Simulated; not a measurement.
# P: rattled cells

Aim: for P, compute energies and forces of randomly disturbed cells.

Method: DFT PBE, scalar-relativistic, plane waves, PAW.

### 1 The system as given

It takes space group Pmna (No. 53, orthorhombic). Conventional cell: a = 3.284 Å, b = 34.857 Å, c = 4.632 Å, α = 90.00°, β = 90.00°, γ = 90.00°. Around P (site symmetry m) lie 3 P at 2.20 to 2.24 Å.

As a file:

```cif
data_structure
_symmetry_space_group_name_H-M 'P 1'
_symmetry_Int_Tables_number 1
_cell_length_a 3.2837
_cell_length_b 34.8570
_cell_length_c 4.6321
_cell_angle_alpha 90.000
_cell_angle_beta 90.000
_cell_angle_gamma 90.000
_cell_volume 530.19
loop_
_atom_site_label
_atom_site_type_symbol
_atom_site_fract_x
_atom_site_fract_y
_atom_site_fract_z
_atom_site_occupancy
P1 P 0.00000 0.97026 0.59215 1
P2 P 0.00000 0.02974 0.40785 1
P3 P 0.50000 0.02974 0.09215 1
P4 P 0.50000 0.97026 0.90785 1
```

Source of the structure: the Materials Project (structure only).

### 2 A first look at the start

input.yaml reads:

```yaml
crystal:
  lattice:
    - [3.28372772, 0.0, 0.0]
    - [0.0, 34.85703099, 0.0]
    - [0.0, 0.0, 4.63208471]
  atoms:
    - { symbol: P, position: [0.0, 0.97026143, 0.59215072] }
    - { symbol: P, position: [0.0, 0.02973857, 0.40784928] }
    - { symbol: P, position: [0.5, 0.02973857, 0.09215072] }
    - { symbol: P, position: [0.5, 0.97026143, 0.90784928] }
basis:
  ecutwfc: 250.0
kpoints:
  mp_grid: { grid: [6, 1, 4] }
hamiltonian:
  xc: pbe
scf:
  occupations: { method: gaussian, width: 0.1 }
output:
  forces: true
  stress: true
  eigenvalues: true
```

Launch:

```
> dft run input.yaml --threads 1 --pin off --max-ram 2560MiB --backend cpu --events-out ev --progress --plain --runs-dir out
```

What it wrote:

```text
Warning: basis.ecutwfc = 250 eV is below the records' recommended 420 eV, and the density's cutoff is lower with it unless basis.ecutrho_ratio is high enough to keep the records' density cutoff: compare with a run at a higher cutoff
Warning: RAYON_NUM_THREADS=1 ignored (pool sized by the plan → 1); use --threads N
Engine: dft, x86_64-unknown-linux-gnu
Pseudopotentials: kind: paw
Pseudopotential: P, paw, valence charge 5, recommended cutoff 420 eV (normal), P.paw
Functional definition: PBE
  parameter kappa = 0.804
  parameter beta = 0.06672455060314922
  exchange = pbe_x(kappa = kappa, mu = beta*pi^2/3)
  correlation = pbe_c(beta = beta)
Crystal: 4 atoms, lattice volume = 530.193 Å³
Basis set: ecut = 250 eV, 4727 PW (Γ), exchange–correlation on 36×360×48 points (8 copies of the dense FFT grid, shifted against one another)
Bands: 14, of which v1, the nominal top of the filled ones, is band 10 counted from 1 (9 counted from 0)
Symmetry: 8 space group operations
Space group: Pmna (ITA 53), of the structure as read, at distance tolerance 8.1e-5 Å
k-points: 12 of 24
Non-local potential: P, projectors of the file, l = 0: 2, l = 1: 2, l = 2: 2
PAW form: soft (Blöchl's): semilocal exchange-correlation on the pseudo side does not see the compensation charge
PAW one-centre angular grid: P, 110 points (default); XC on 64 Gauss nodes
Initial density: superposition of atomic densities (neutral atoms: chi_scale 0, normalization atom), corrected by the library's trained network
Initial wavefunctions: pseudopotential atomic-orbital guess
Functional: x = pbe(κ = 0.804, μ = 0.2195149727645171), c = pbe(β = 0.06672455060314922)
SCF iter   1: F=—  HF=-3021.921163 eV  |F-HF|=—  |Δ(HF+E_count)|=         —  Δρ=2.00e-3  dr2=1.52e-2  ethr=1.77e-3  ⟨swp⟩=10.6  Hψ=1468  notcnv=0
preconditioner: auto → Resta (q_TF=auto, 1.580 Å⁻¹)  ε∞=1.7  [insulator: Δε(μ)=0.926 eV  Ē_g=8.885 eV  σ=0.100 eV  W_gap=1.00  n_scr=34 (ndim 8)  ℏωp=7.2 eV  f_vac=0.805  D(μ)=0.00/eV (n_scr^D=0)  ε∞_Penn≈1.7  vacuum switching on, ρ_ref=5.7e-3 e/Å³]
SCF iter   2: F=—  HF=-3021.922807 eV  |F-HF|=—  |Δ(HF+E_count)|=   1.64e-3  Δρ=9.52e-4  dr2=1.71e-3  ethr=7.61e-5  ⟨swp⟩=2.4  Hψ=360  notcnv=0
SCF iter   3: F=—  HF=-3021.924271 eV  |F-HF|=—  |Δ(HF+E_count)|=   1.46e-3  Δρ=3.30e-4  dr2=2.56e-4  ethr=8.54e-6  ⟨swp⟩=2.4  Hψ=282  notcnv=0
SCF iter   4: F=—  HF=-3021.924509 eV  |F-HF|=—  |Δ(HF+E_count)|=   2.37e-4  Δρ=7.39e-5  dr2=1.37e-5  ethr=1.28e-6  ⟨swp⟩=2.1  Hψ=263  notcnv=0
SCF iter   5: F=—  HF=-3021.924723 eV  |F-HF|=—  |Δ(HF+E_count)|=   2.15e-4  Δρ=1.15e-5  dr2=4.74e-7  ethr=6.85e-8  ⟨swp⟩=2.1  Hψ=284  notcnv=0
SCF iter   6: F=-3021.924723 eV  HF=-3021.924723 eV  |F-HF|=7.78e-9  |Δ(HF+E_count)|=   3.25e-7  Δρ=1.48e-6  dr2=9.55e-9  ethr=5.00e-10  ⟨swp⟩=8.8  Hψ=974  notcnv=0
SCF 1 converged in 6 iterations: F = -3021.924723 eV  dr2 = 9.55e-9
SCF converged after 6 iterations
Free energy (F): -3021.924723 eV
Harris-Foulkes:  -3021.924723 eV  (|F-HF|=7.78e-9)
Internal energy: -3021.924723 eV  (E = F + TS)
E sigma→0 (E₀):  -3021.924723 eV
Fermi energy:    -2.834269 eV
--- Per-component energies (eV) ---
  E_band       = -190.572763
  E_kinetic    = 279.357685
  E_local      = -11038.002365  (includes V_loc(G=0)·N_el)
  E_nonlocal   = 136.213306
  E_hartree    = 5351.861361
  E_xc         = -244.845605
  E_vxc        = -241.458838  (∫ρ·V_xc dr)
  E_paw        = -2277.628373  (= ΣΔE_a)
  E_vpaw       = -30.402020  (= ΣTr[D̂ρ^β])
  E_aug_tail   = 0.000137  (compensation charges beyond the density's cutoff)
  E_ewald      = 4771.119130
  E_smearing   = -0.000000  (= −TS)
  E_closure    = -0.000000  (closes the sum)
  Σ components = -3021.924723   (vs F -3021.924723, Δ=0.00e0)
--- Forces (eV/Å), atoms counted from 1 ---
  atom   1  P      0.00000000    -0.14359265    -0.26533838
  atom   2  P      0.00000000     0.14359265     0.26533838
  atom   3  P      0.00000000     0.14359265    -0.26533838
  atom   4  P      0.00000000    -0.14359265     0.26533838
  max |Σ_I F_I| component: 0.00e0 eV/Å
--- Stress (GPa, compression-positive) ---
        0.332207       0.000000       0.000000
        0.000000       0.181729       0.000000
        0.000000       0.000000       0.301931
  P = ⅓ Tr σ = 0.2720 GPa (2.720 kbar)
--- Band table (eV; the first three rows and the last of 12) ---
  k-point 0: bands = ["-18.4455", "-15.9449", "-12.5482", "-9.1106", "-7.8908", "-7.8891", "-6.8099", "-5.2236", "-4.9505", "-3.3008", "-2.3677", "-1.7465", "-0.6883", "-0.0370"]
  k-point 1: bands = ["-18.1504", "-16.3841", "-12.4833", "-10.2747", "-7.3053", "-6.7840", "-6.5888", "-5.4499", "-4.6874", "-4.0821", "-1.5344", "-1.1747", "-1.0990", "-0.0768"]
  k-point 2: bands = ["-17.3470", "-17.3470", "-11.7243", "-11.7243", "-6.2227", "-6.2227", "-6.0272", "-6.0272", "-4.7034", "-4.7034", "-1.2251", "-1.2251", "0.4055", "0.4055"]
  k-point 11: bands = ["-15.2345", "-15.2345", "-13.2849", "-13.2849", "-8.3908", "-8.3908", "-7.8401", "-7.8401", "-4.3822", "-4.3822", "-0.9630", "-0.9630", "0.4511", "0.4511"]
```

It took 0.9 s on 1 thread of AMD EPYC 9R45 (Zen 5), shared host; peak memory 0.44 GiB.

No relaxation comes first: the listed cell is the starting point.

### 3 The reference: the undisturbed cell on the scan's mesh

input.yaml, as its differences from that of step 2:

```diff
@@ -13,3 +13,3 @@
 kpoints:
-  mp_grid: { grid: [6, 1, 4] }
+  mp_grid: { grid: [8, 1, 6] }
 hamiltonian:
@@ -17,3 +17,3 @@
 scf:
-  occupations: { method: gaussian, width: 0.1 }
+  occupations: { method: gaussian, width: 0.05 }
 output:
```

Launch:

```
> dft run input.yaml --threads 1 --pin off --max-ram 2560MiB --backend cpu --events-out ev --progress --plain --runs-dir out
```

What it wrote:

```text
Warning: basis.ecutwfc = 250 eV is below the records' recommended 420 eV, and the density's cutoff is lower with it unless basis.ecutrho_ratio is high enough to keep the records' density cutoff: compare with a run at a higher cutoff
Warning: RAYON_NUM_THREADS=1 ignored (pool sized by the plan → 1); use --threads N
[... 8 set-up lines as earlier in the session ...]
Crystal: 4 atoms, lattice volume = 530.193 Å³
Basis set: ecut = 250 eV, 4727 PW (Γ), exchange–correlation on 36×360×48 points (8 copies of the dense FFT grid, shifted against one another)
Bands: 14, of which v1, the nominal top of the filled ones, is band 10 counted from 1 (9 counted from 0)
[... 2 set-up lines as earlier in the session ...]
k-points: 20 of 48
[... 6 set-up lines as earlier in the session ...]
SCF iter   1: F=—  HF=-3021.939461 eV  |F-HF|=—  |Δ(HF+E_count)|=         —  Δρ=2.01e-3  dr2=1.52e-2  ethr=1.77e-3  ⟨swp⟩=10.2  Hψ=2440  notcnv=0
preconditioner: auto → Resta (q_TF=auto, 1.580 Å⁻¹)  ε∞=1.7  [insulator: Δε(μ)=0.926 eV  Ē_g=8.866 eV  σ=0.050 eV  W_gap=1.00  n_scr=34 (ndim 8)  ℏωp=7.2 eV  f_vac=0.805  D(μ)=0.00/eV (n_scr^D=0)  ε∞_Penn≈1.7  vacuum switching on, ρ_ref=5.7e-3 e/Å³]
SCF iter   2: F=—  HF=-3021.940901 eV  |F-HF|=—  |Δ(HF+E_count)|=   1.44e-3  Δρ=9.56e-4  dr2=1.73e-3  ethr=7.60e-5  ⟨swp⟩=2.4  Hψ=652  notcnv=0
SCF iter   3: F=—  HF=-3021.942367 eV  |F-HF|=—  |Δ(HF+E_count)|=   1.47e-3  Δρ=3.16e-4  dr2=2.46e-4  ethr=8.64e-6  ⟨swp⟩=2.5  Hψ=472  notcnv=0
SCF iter   4: F=—  HF=-3021.942583 eV  |F-HF|=—  |Δ(HF+E_count)|=   2.16e-4  Δρ=7.14e-5  dr2=1.32e-5  ethr=1.23e-6  ⟨swp⟩=2.0  Hψ=431  notcnv=0
SCF iter   5: F=—  HF=-3021.942797 eV  |F-HF|=—  |Δ(HF+E_count)|=   2.14e-4  Δρ=1.08e-5  dr2=4.24e-7  ethr=6.58e-8  ⟨swp⟩=2.2  Hψ=479  notcnv=0
SCF iter   6: F=-3021.942797 eV  HF=-3021.942797 eV  |F-HF|=9.33e-9  |Δ(HF+E_count)|=   3.05e-7  Δρ=1.41e-6  dr2=7.96e-9  ethr=5.00e-10  ⟨swp⟩=8.2  Hψ=1601  notcnv=0
SCF 1 converged in 6 iterations: F = -3021.942797 eV  dr2 = 7.96e-9
SCF converged after 6 iterations
Free energy (F): -3021.942797 eV
Harris-Foulkes:  -3021.942797 eV  (|F-HF|=9.33e-9)
Internal energy: -3021.942797 eV  (E = F + TS)
E sigma→0 (E₀):  -3021.942797 eV
Fermi energy:    -2.838596 eV
--- Per-component energies (eV) ---
  E_band       = -190.679796
  E_kinetic    = 279.287094
  E_local      = -11037.871480  (includes V_loc(G=0)·N_el)
  E_nonlocal   = 136.206795
  E_hartree    = 5351.767975
  E_xc         = -244.825884
  E_vxc        = -241.434579  (∫ρ·V_xc dr)
  E_paw        = -2277.626564  (= ΣΔE_a)
  E_vpaw       = -30.400788  (= ΣTr[D̂ρ^β])
  E_aug_tail   = 0.000137  (compensation charges beyond the density's cutoff)
  E_ewald      = 4771.119130
  E_smearing   = -0.000000  (= −TS)
  E_closure    = -0.000000  (closes the sum)
  Σ components = -3021.942797   (vs F -3021.942797, Δ=0.00e0)
--- Forces (eV/Å), atoms counted from 1 ---
  atom   1  P      0.00000000    -0.17010609    -0.24628157
  atom   2  P      0.00000000     0.17010609     0.24628157
  atom   3  P      0.00000000     0.17010609    -0.24628157
  atom   4  P      0.00000000    -0.17010609     0.24628157
  max |Σ_I F_I| component: 5.55e-17 eV/Å
--- Stress (GPa, compression-positive) ---
        0.272527       0.000000       0.000000
        0.000000       0.212684       0.000000
        0.000000       0.000000       0.302106
  P = ⅓ Tr σ = 0.2624 GPa (2.624 kbar)
--- Band table (eV; the first three rows and the last of 20) ---
  k-point 0: bands = ["-18.4498", "-15.9483", "-12.5541", "-9.1143", "-7.8953", "-7.8945", "-6.8142", "-5.2275", "-4.9551", "-3.3059", "-2.3713", "-1.7496", "-0.6911", "-0.0424"]
  k-point 1: bands = ["-18.3194", "-16.1519", "-12.5530", "-9.7540", "-7.5742", "-7.3632", "-6.7140", "-5.3290", "-4.4637", "-4.1275", "-1.6660", "-1.6041", "-0.9420", "-0.0841"]
  k-point 2: bands = ["-17.9347", "-16.6873", "-12.3318", "-10.8100", "-7.0028", "-6.4322", "-6.1073", "-5.6215", "-5.2425", "-3.9335", "-1.3959", "-1.3206", "-0.5719", "-0.0136"]
  k-point 19: bands = ["-15.2392", "-15.2392", "-13.2885", "-13.2885", "-8.3949", "-8.3949", "-7.8451", "-7.8451", "-4.3870", "-4.3870", "-0.9667", "-0.9667", "0.4463", "0.4463"]
```

Wall time 1.4 s (1 thread of AMD EPYC 9R45 (Zen 5), shared host); peak memory 0.46 GiB.

Reference values: F = -3021.9428 eV; pressure 0.26 GPa; largest force 0.299 eV/Å; gap on the mesh 0.93 eV.

### 4 The scan: rattled cells

All atoms are moved at random with no net shift, in some cells together with a random strain.

### 5 Point rms move = 0.045 Å

input.yaml reads:

```yaml
crystal:
  lattice:
    - [3.35184597, -0.0367050223, -0.0175781964]
    - [-0.3896267323, 34.6236991493, -0.4183736971]
    - [-0.0247961165, -0.0555968868, 4.6919704482]
  atoms:
    - { symbol: P, position: [0.0041543812, 0.9701631862, 0.6012185407] }
    - { symbol: P, position: [0.010173823, 0.0302071714, 0.4013975024] }
    - { symbol: P, position: [0.485302213, 0.0300224555, 0.086372068] }
    - { symbol: P, position: [0.5003695828, 0.9696071868, 0.9110118888] }
basis:
  ecutwfc: 250.0
kpoints:
  mp_grid: { grid: [8, 1, 6] }
hamiltonian:
  xc: pbe
scf:
  occupations: { method: gaussian, width: 0.05 }
output:
  forces: true
  stress: true
  eigenvalues: true
```

Launch:

```
> dft run input.yaml --threads 1 --pin off --max-ram 2560MiB --backend cpu --events-out ev --progress --plain --runs-dir out
```

What it wrote:

```text
Warning: basis.ecutwfc = 250 eV is below the records' recommended 420 eV, and the density's cutoff is lower with it unless basis.ecutrho_ratio is high enough to keep the records' density cutoff: compare with a run at a higher cutoff
Warning: RAYON_NUM_THREADS=1 ignored (pool sized by the plan → 1); use --threads N
[... 8 set-up lines as earlier in the session ...]
Crystal: 4 atoms, lattice volume = 544.358 Å³
Basis set: ecut = 250 eV, 4925 PW (Γ), exchange–correlation on 36×360×50 points (8 copies of the dense FFT grid, shifted against one another)
Bands: 14, of which v1, the nominal top of the filled ones, is band 10 counted from 1 (9 counted from 0)
Symmetry: 1 space group operations
Space group: P1 (ITA 1), of the structure as read, at distance tolerance 8.2e-5 Å
k-points: 26 of 48 (time reversal used)
[... 6 set-up lines as earlier in the session ...]
SCF iter   1: F=—  HF=-3021.864356 eV  |F-HF|=—  |Δ(HF+E_count)|=         —  Δρ=2.04e-3  dr2=1.88e-2  ethr=1.77e-3  ⟨swp⟩=10.7  Hψ=3263  notcnv=0
preconditioner: auto → Resta (q_TF=auto, 1.573 Å⁻¹)  ε∞=1.7  [insulator: Δε(μ)=0.907 eV  Ē_g=8.680 eV  σ=0.050 eV  W_gap=1.00  n_scr=34 (ndim 8)  ℏωp=7.1 eV  f_vac=0.804  D(μ)=0.00/eV (n_scr^D=0)  ε∞_Penn≈1.7  vacuum switching on, ρ_ref=5.5e-3 e/Å³]
SCF iter   2: F=—  HF=-3021.865028 eV  |F-HF|=—  |Δ(HF+E_count)|=   6.71e-4  Δρ=9.48e-4  dr2=2.07e-3  ethr=9.39e-5  ⟨swp⟩=2.6  Hψ=865  notcnv=0
SCF iter   3: F=—  HF=-3021.866429 eV  |F-HF|=—  |Δ(HF+E_count)|=   1.40e-3  Δρ=3.96e-4  dr2=8.40e-4  ethr=1.03e-5  ⟨swp⟩=2.5  Hψ=607  notcnv=0
SCF iter   4: F=—  HF=-3021.866776 eV  |F-HF|=—  |Δ(HF+E_count)|=   3.47e-4  Δρ=1.88e-4  dr2=9.79e-4  ethr=4.20e-6  ⟨swp⟩=2.4  Hψ=526  notcnv=0
SCF iter   5: F=—  HF=-3021.866700 eV  |F-HF|=—  |Δ(HF+E_count)|=   7.60e-5  Δρ=7.76e-5  dr2=1.95e-5  ethr=4.20e-6  ⟨swp⟩=2.0  Hψ=423  notcnv=0
SCF iter   6: F=—  HF=-3021.866792 eV  |F-HF|=—  |Δ(HF+E_count)|=   9.20e-5  Δρ=2.02e-5  dr2=1.97e-6  ethr=9.74e-8  ⟨swp⟩=2.8  Hψ=676  notcnv=0
SCF iter   7: F=—  HF=-3021.866794 eV  |F-HF|=—  |Δ(HF+E_count)|=   1.24e-6  Δρ=5.84e-6  dr2=1.40e-7  ethr=9.83e-9  ⟨swp⟩=2.6  Hψ=581  notcnv=0
SCF iter   8: F=-3021.866794 eV  HF=-3021.866794 eV  |F-HF|=6.17e-9  |Δ(HF+E_count)|=   9.89e-8  Δρ=1.02e-6  dr2=3.77e-9  ethr=5.00e-10  ⟨swp⟩=7.5  Hψ=1988  notcnv=0
SCF 1 converged in 8 iterations: F = -3021.866794 eV  dr2 = 3.77e-9
SCF converged after 8 iterations
Free energy (F): -3021.866794 eV
Harris-Foulkes:  -3021.866794 eV  (|F-HF|=6.17e-9)
Internal energy: -3021.866794 eV  (E = F + TS)
E sigma→0 (E₀):  -3021.866794 eV
Fermi energy:    -2.902990 eV
--- Per-component energies (eV) ---
  E_band       = -190.185146
  E_kinetic    = 276.573419
  E_local      = -10586.162492  (includes V_loc(G=0)·N_el)
  E_nonlocal   = 135.837305
  E_hartree    = 5126.922879
  E_xc         = -243.705190
  E_vxc        = -239.960831  (∫ρ·V_xc dr)
  E_paw        = -2277.512947  (= ΣΔE_a)
  E_vpaw       = -30.319494  (= ΣTr[D̂ρ^β])
  E_aug_tail   = 0.000131  (compensation charges beyond the density's cutoff)
  E_ewald      = 4546.180101
  E_smearing   = -0.000000  (= −TS)
  E_closure    = -0.000000  (closes the sum)
  Σ components = -3021.866794   (vs F -3021.866794, Δ=0.00e0)
--- Forces (eV/Å), atoms counted from 1 ---
  atom   1  P     -0.38592348    -0.09934610    -0.59760326
  atom   2  P     -0.53100403     0.07519138     0.37260550
  atom   3  P      0.77458073    -0.05509493     0.23246792
  atom   4  P      0.14234609     0.07924557    -0.00746985
  max |Σ_I F_I| component: 4.07e-6 eV/Å
--- Stress (GPa, compression-positive) ---
       -0.410480       0.152006      -0.078756
        0.152006       0.006778       0.370748
       -0.078756       0.370748      -0.003305
  P = ⅓ Tr σ = -0.1357 GPa (-1.357 kbar)
--- Band table (eV; the first three rows and the last of 26) ---
  k-point 0: bands = ["-18.2449", "-15.8099", "-12.5466", "-8.9883", "-8.1561", "-7.6262", "-6.9524", "-5.4139", "-4.8902", "-3.3489", "-2.3650", "-2.0448", "-1.0855", "-0.2484"]
  k-point 1: bands = ["-18.1170", "-16.0090", "-12.5132", "-9.6920", "-7.6527", "-7.2135", "-6.8564", "-5.5059", "-4.4928", "-4.0906", "-1.9624", "-1.6742", "-1.3109", "-0.2723"]
  k-point 2: bands = ["-17.7558", "-16.5217", "-12.2511", "-10.7346", "-6.9863", "-6.5972", "-6.1439", "-5.7452", "-5.2019", "-3.9972", "-1.7750", "-1.6775", "-0.6376", "-0.1645"]
  k-point 25: bands = ["-15.3778", "-15.0469", "-13.3835", "-13.0785", "-8.4105", "-8.2491", "-7.8930", "-7.6781", "-4.5922", "-4.2730", "-1.3279", "-0.8334", "0.2063", "0.4147"]
```

It took 2.8 s on 1 thread of AMD EPYC 9R45 (Zen 5), shared host; peak memory 0.45 GiB.

### 6 rms move = 0.190 Å

input.yaml reads:

```yaml
crystal:
  lattice:
    - [3.28372772, 0.0, 0.0]
    - [0.0, 34.85703099, 0.0]
    - [0.0, 0.0, 4.63208471]
  atoms:
    - { symbol: P, position: [0.0366284337, 0.974343532, 0.6180359071] }
    - { symbol: P, position: [0.0422615493, 0.0265524464, 0.3879969416] }
    - { symbol: P, position: [0.4820138513, 0.0271457478, 0.0864442021] }
    - { symbol: P, position: [0.4390961657, 0.9719582739, 0.9075229492] }
basis:
  ecutwfc: 250.0
kpoints:
  mp_grid: { grid: [8, 1, 6] }
hamiltonian:
  xc: pbe
scf:
  occupations: { method: gaussian, width: 0.05 }
output:
  forces: true
  stress: true
  eigenvalues: true
```

Launch:

```
> dft run input.yaml --threads 1 --pin off --max-ram 2560MiB --backend cpu --events-out ev --progress --plain --runs-dir out
```

What it wrote:

```text
Warning: basis.ecutwfc = 250 eV is below the records' recommended 420 eV, and the density's cutoff is lower with it unless basis.ecutrho_ratio is high enough to keep the records' density cutoff: compare with a run at a higher cutoff
Warning: RAYON_NUM_THREADS=1 ignored (pool sized by the plan → 1); use --threads N
[... 8 set-up lines as earlier in the session ...]
Crystal: 4 atoms, lattice volume = 530.193 Å³
Basis set: ecut = 250 eV, 4727 PW (Γ), exchange–correlation on 36×360×48 points (8 copies of the dense FFT grid, shifted against one another)
Bands: 14, of which v1, the nominal top of the filled ones, is band 10 counted from 1 (9 counted from 0)
[... 1 set-up line as earlier in the session ...]
Space group: P1 (ITA 1), of the structure as read, at distance tolerance 8.1e-5 Å
k-points: 26 of 48 (time reversal used)
[... 6 set-up lines as earlier in the session ...]
SCF iter   1: F=—  HF=-3020.259077 eV  |F-HF|=—  |Δ(HF+E_count)|=         —  Δρ=2.26e-3  dr2=1.96e-2  ethr=1.77e-3  ⟨swp⟩=14.9  Hψ=4318  notcnv=0
preconditioner: auto → LDOS  [metal: Δε(μ)=0.007 eV  Ē_g=9.209 eV  σ=0.050 eV  W_gap=0.08  n_scr=34 (ndim 8)  ℏωp=7.2 eV  f_vac=0.812  D(μ)=1.87/eV (n_scr^D=8)  β→1.0]
SCF iter   2: F=—  HF=-3020.261925 eV  |F-HF|=—  |Δ(HF+E_count)|=   2.85e-3  Δρ=6.02e-4  dr2=2.82e-3  ethr=9.79e-5  ⟨swp⟩=3.2  Hψ=1018  notcnv=0
SCF iter   3: F=—  HF=-3020.261798 eV  |F-HF|=—  |Δ(HF+E_count)|=   1.27e-4  Δρ=2.78e-4  dr2=8.07e-4  ethr=1.41e-5  ⟨swp⟩=2.8  Hψ=733  notcnv=0
SCF iter   4: F=—  HF=-3020.261610 eV  |F-HF|=—  |Δ(HF+E_count)|=   1.87e-4  Δρ=8.14e-5  dr2=5.12e-5  ethr=4.03e-6  ⟨swp⟩=2.1  Hψ=572  notcnv=0
SCF iter   5: F=—  HF=-3020.261626 eV  |F-HF|=—  |Δ(HF+E_count)|=   1.57e-5  Δρ=3.41e-5  dr2=1.40e-5  ethr=2.56e-7  ⟨swp⟩=2.4  Hψ=675  notcnv=0
SCF iter   6: F=—  HF=-3020.261630 eV  |F-HF|=—  |Δ(HF+E_count)|=   3.98e-6  Δρ=1.00e-5  dr2=6.19e-7  ethr=6.98e-8  ⟨swp⟩=2.3  Hψ=589  notcnv=0
SCF iter   7: F=-3020.261633 eV  HF=-3020.261633 eV  |F-HF|=1.48e-7  |Δ(HF+E_count)|=   2.74e-6  Δρ=2.48e-6  dr2=6.64e-8  ethr=5.00e-10  ⟨swp⟩=9.8  Hψ=2333  notcnv=0
SCF 1 converged in 7 iterations: F = -3020.261633 eV  dr2 = 6.64e-8
SCF converged after 7 iterations
Free energy (F): -3020.261633 eV
Harris-Foulkes:  -3020.261633 eV  (|F-HF|=1.48e-7)
Internal energy: -3020.259284 eV  (E = F + TS)
E sigma→0 (E₀):  -3020.260459 eV
Entropy (-TS):   -0.002349 eV (-0.587 meV/atom)
Fermi energy:    -3.109703 eV
--- Per-component energies (eV) ---
  E_band       = -198.268237
  E_kinetic    = 290.537446
  E_local      = -11267.599859  (includes V_loc(G=0)·N_el)
  E_nonlocal   = 138.754534
  E_hartree    = 5458.600170
  E_xc         = -248.579008
  E_vxc        = -246.221265  (∫ρ·V_xc dr)
  E_paw        = -2278.341715  (= ΣΔE_a)
  E_vpaw       = -30.938137  (= ΣTr[D̂ρ^β])
  E_aug_tail   = 0.000135  (compensation charges beyond the density's cutoff)
  E_ewald      = 4886.369013
  E_smearing   = -0.002349  (= −TS)
  E_closure    = 0.000000  (closes the sum)
  Σ components = -3020.261633   (vs F -3020.261633, Δ=0.00e0)
--- Forces (eV/Å), atoms counted from 1 ---
  atom   1  P     -5.11541377    -1.94600801    -3.83150268
  atom   2  P     -2.80839387     2.14064009     1.28293933
  atom   3  P      2.66553773     1.61774694    -0.71949642
  atom   4  P      5.25822797    -1.81233772     3.26803667
  max |Σ_I F_I| component: 4.19e-5 eV/Å
--- Stress (GPa, compression-positive) ---
        2.353817      -0.193865       0.988202
       -0.193865       2.120481       0.223481
        0.988202       0.223481       2.992401
  P = ⅓ Tr σ = 2.4889 GPa (24.889 kbar)
--- Band table (eV; the first three rows and the last of 26) ---
  k-point 0: bands = ["-19.3601", "-16.4200", "-13.3491", "-9.6510", "-8.5630", "-7.4662", "-7.3268", "-5.3825", "-4.6054", "-3.7006", "-2.6857", "-1.7641", "-1.5252", "0.4947"]
  k-point 1: bands = ["-19.2263", "-16.7236", "-13.1958", "-10.1146", "-8.1126", "-7.3471", "-7.1675", "-5.4827", "-4.3597", "-3.8759", "-3.1113", "-1.7684", "-0.9994", "0.5029"]
  k-point 2: bands = ["-18.8366", "-17.4062", "-12.7510", "-11.0348", "-7.1980", "-7.0283", "-6.6980", "-5.6413", "-5.0255", "-4.0894", "-2.8571", "-2.0079", "-0.0462", "0.6733"]
  k-point 25: bands = ["-16.7273", "-16.1918", "-13.6514", "-13.1484", "-9.3250", "-8.9154", "-7.7861", "-7.3704", "-4.5591", "-4.0191", "-1.0079", "-0.6089", "-0.1975", "0.2744"]
```

Run time: 2.8 s. Hardware: 1 thread of AMD EPYC 9R45 (Zen 5), shared host; peak memory 0.45 GiB.

[end of part 1 of 2]
